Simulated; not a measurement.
**Molecular dynamics of Li₃Zr₈N₁₂**

Input file:

```yaml
accuracy: low
crystal:
  lattice:
    - [5.706154, -3.304435, 0.0]
    - [5.706154, 3.304435, 0.0]
    - [0.0, 0.0, 8.797214]
  atoms:
    - { symbol: Li, position: [0.54599475, 0.34836406, 0.1611339] }
    - { symbol: Zr, position: [0.98548595, 0.34194339, 0.38098376] }
    - { symbol: Zr, position: [0.68302142, 0.00358878, 0.37435942] }
    - { symbol: Zr, position: [0.03220712, 0.64436631, 0.12679475] }
    - { symbol: Zr, position: [0.34744333, 0.9694185, 0.12586727] }
    - { symbol: "N", position: [0.05252908, 0.30656284, 0.14993744] }
    - { symbol: "N", position: [0.68324285, 0.95883316, 0.1273938] }
    - { symbol: "N", position: [0.97905752, 0.67594522, 0.36082592] }
    - { symbol: "N", position: [0.36054823, 0.02977766, 0.37765679] }
    - { symbol: "N", position: [0.32590872, 0.67260723, 0.1059947] }
    - { symbol: "N", position: [0.69824654, 0.28567737, 0.36483482] }
    - { symbol: Li, position: [0.41272168, 0.65296613, 0.8925186] }
    - { symbol: Li, position: [0.63428382, 0.32119351, 0.6464303] }
    - { symbol: Zr, position: [0.98001661, 0.32029467, 0.85331958] }
    - { symbol: Zr, position: [0.69086657, -0.00441003, 0.88306323] }
    - { symbol: Zr, position: [0.06003779, 0.65344008, 0.63521915] }
    - { symbol: Zr, position: [0.40067583, 0.94692986, 0.62460959] }
    - { symbol: "N", position: [0.08351609, 0.30033532, 0.62295193] }
    - { symbol: "N", position: [0.6989694, 0.94489335, 0.63132476] }
    - { symbol: "N", position: [0.95979108, 0.63580281, 0.88060832] }
    - { symbol: "N", position: [0.34861402, 0.06279425, 0.8858731] }
    - { symbol: "N", position: [0.34488348, 0.67633804, 0.64993838] }
    - { symbol: "N", position: [0.67642671, 0.30955575, 0.87302732] }
basis:
  ecutwfc: 420.0
kpoints:
  mp_grid: { grid: [2, 2, 1] }
hamiltonian:
  xc: pbe
  dispersion: d3bj
scf:
  occupations: { method: fermi_dirac, width: 0.05 }
  lower_state_search: "off"
md:
  timestep: 1
  n_steps: 100
  ensemble: nve
  temperature: 1560.0
  initial_velocities: maxwell_boltzmann
  seed: 785815
```

Command:

```bash
$ dft run input.yaml --threads 1 --pin off --max-ram 3072MiB --backend cpu --events-out ev --progress --plain --runs-dir out
```

It goes on from the last frame of an earlier run, with new velocities.

Output, in part (one step line in 4):

```
md step     0: t =     0.00 fs  T =  1560.0 K  F+E_penalty+E_count = -38726.04939334 eV  E_kin = 4.436203 eV  conserved = -38721.61319017 eV  (13 SCF iters)
md step     4: t =     4.00 fs  T =  1565.7 K  F+E_penalty+E_count = -38726.06598569 eV  E_kin = 4.452512 eV  conserved = -38721.61347360 eV  (11 SCF iters)
md step     8: t =     8.00 fs  T =  1381.5 K  F+E_penalty+E_count = -38725.54075920 eV  E_kin = 3.928696 eV  conserved = -38721.61206304 eV  (4 SCF iters)
md step    12: t =    12.00 fs  T =  1126.8 K  F+E_penalty+E_count = -38724.81404342 eV  E_kin = 3.204232 eV  conserved = -38721.60981103 eV  (4 SCF iters)
md step    16: t =    16.00 fs  T =   990.8 K  F+E_penalty+E_count = -38724.42610227 eV  E_kin = 2.817517 eV  conserved = -38721.60858537 eV  (4 SCF iters)
md step    20: t =    20.00 fs  T =  1076.0 K  F+E_penalty+E_count = -38724.66934171 eV  E_kin = 3.059797 eV  conserved = -38721.60954512 eV  (10 SCF iters)
md step    24: t =    24.00 fs  T =  1302.5 K  F+E_penalty+E_count = -38725.31573470 eV  E_kin = 3.703864 eV  conserved = -38721.61187086 eV  (5 SCF iters)
md step    28: t =    28.00 fs  T =  1477.8 K  F+E_penalty+E_count = -38725.81571440 eV  E_kin = 4.202353 eV  conserved = -38721.61336145 eV  (4 SCF iters)
md step    32: t =    32.00 fs  T =  1476.7 K  F+E_penalty+E_count = -38725.81229807 eV  E_kin = 4.199456 eV  conserved = -38721.61284242 eV  (5 SCF iters)
md step    36: t =    36.00 fs  T =  1344.5 K  F+E_penalty+E_count = -38725.43442906 eV  E_kin = 3.823466 eV  conserved = -38721.61096260 eV  (5 SCF iters)
md step    40: t =    40.00 fs  T =  1237.1 K  F+E_penalty+E_count = -38725.12782833 eV  E_kin = 3.517936 eV  conserved = -38721.60989264 eV  (11 SCF iters)
md step    44: t =    44.00 fs  T =  1241.9 K  F+E_penalty+E_count = -38725.14281481 eV  E_kin = 3.531634 eV  conserved = -38721.61118053 eV  (4 SCF iters)
md step    48: t =    48.00 fs  T =  1270.0 K  F+E_penalty+E_count = -38725.22435448 eV  E_kin = 3.611619 eV  conserved = -38721.61273587 eV  (3 SCF iters)
md step    52: t =    52.00 fs  T =  1214.8 K  F+E_penalty+E_count = -38725.06639715 eV  E_kin = 3.454597 eV  conserved = -38721.61179991 eV  (4 SCF iters)
md step    56: t =    56.00 fs  T =  1141.8 K  F+E_penalty+E_count = -38724.85726170 eV  E_kin = 3.246874 eV  conserved = -38721.61038721 eV  (3 SCF iters)
md step    60: t =    60.00 fs  T =  1149.9 K  F+E_penalty+E_count = -38724.88093809 eV  E_kin = 3.269858 eV  conserved = -38721.61108013 eV  (10 SCF iters)
md step    64: t =    64.00 fs  T =  1192.1 K  F+E_penalty+E_count = -38725.00192894 eV  E_kin = 3.389932 eV  conserved = -38721.61199709 eV  (4 SCF iters)
md step    68: t =    68.00 fs  T =  1194.4 K  F+E_penalty+E_count = -38725.00815509 eV  E_kin = 3.396528 eV  conserved = -38721.61162718 eV  (4 SCF iters)
md step    72: t =    72.00 fs  T =  1176.9 K  F+E_penalty+E_count = -38724.95755260 eV  E_kin = 3.346665 eV  conserved = -38721.61088726 eV  (4 SCF iters)
md step    76: t =    76.00 fs  T =  1199.9 K  F+E_penalty+E_count = -38725.02273207 eV  E_kin = 3.412204 eV  conserved = -38721.61052807 eV  (4 SCF iters)
md step    80: t =    80.00 fs  T =  1300.7 K  F+E_penalty+E_count = -38725.30947779 eV  E_kin = 3.698692 eV  conserved = -38721.61078559 eV  (10 SCF iters)
md step    84: t =    84.00 fs  T =  1449.1 K  F+E_penalty+E_count = -38725.73362286 eV  E_kin = 4.120805 eV  conserved = -38721.61281807 eV  (4 SCF iters)
md step    88: t =    88.00 fs  T =  1498.2 K  F+E_penalty+E_count = -38725.87417543 eV  E_kin = 4.260522 eV  conserved = -38721.61365316 eV  (4 SCF iters)
md step    92: t =    92.00 fs  T =  1395.4 K  F+E_penalty+E_count = -38725.57959247 eV  E_kin = 3.967989 eV  conserved = -38721.61160320 eV  (4 SCF iters)
md step    96: t =    96.00 fs  T =  1272.5 K  F+E_penalty+E_count = -38725.22980749 eV  E_kin = 3.618580 eV  conserved = -38721.61122714 eV  (4 SCF iters)
md step   100: t =   100.00 fs  T =  1169.8 K  F+E_penalty+E_count = -38724.93776091 eV  E_kin = 3.326491 eV  conserved = -38721.61126953 eV  (10 SCF iters)
```

All steps were run. The conserved energy stayed within 0.2 meV per atom of its start (net change 0.083 meV per atom), so the integration is sound. A run of 0.1 ps of so small a system gives no equilibrium averages. Limits of this set-up: coarse k mesh, odd electron count without spin, low accuracy level.

Mean squared displacements from the first frame to the last, about the centre of mass: Li 0.35 Å², Zr 0.06 Å², N 0.12 Å².

Last frame:

```xyz
23
Lattice="5.7062 -3.3044 0.0000 5.7062 3.3044 0.0000 0.0000 0.0000 8.7972" Properties=species:S:1:pos:R:3
Li 5.756 -1.180 1.046
Zr 7.585 -2.327 3.280
Zr 3.927 -2.140 3.304
Zr 4.006 1.851 1.168
Zr 7.425 1.967 1.164
N 2.399 0.729 1.058
N 9.217 0.869 1.226
N 9.341 -0.958 3.355
N 1.855 -1.032 3.516
N 5.841 0.978 0.944
N 5.880 -1.468 3.250
Li 6.014 0.864 7.962
Li 5.814 -0.837 5.635
Zr 7.689 -2.171 7.714
Zr 3.908 -2.266 7.629
Zr 3.979 2.162 5.381
Zr 7.400 2.022 5.620
N 2.070 0.928 5.468
N 9.145 0.915 5.538
N 9.469 -1.084 7.929
N 2.203 -1.086 7.638
N 5.471 0.964 5.242
N 5.812 -1.461 7.816
```

The run took 8.6 min on 1 thread of Arm Neoverse V2 (shared host), peak memory 0.69 GiB.
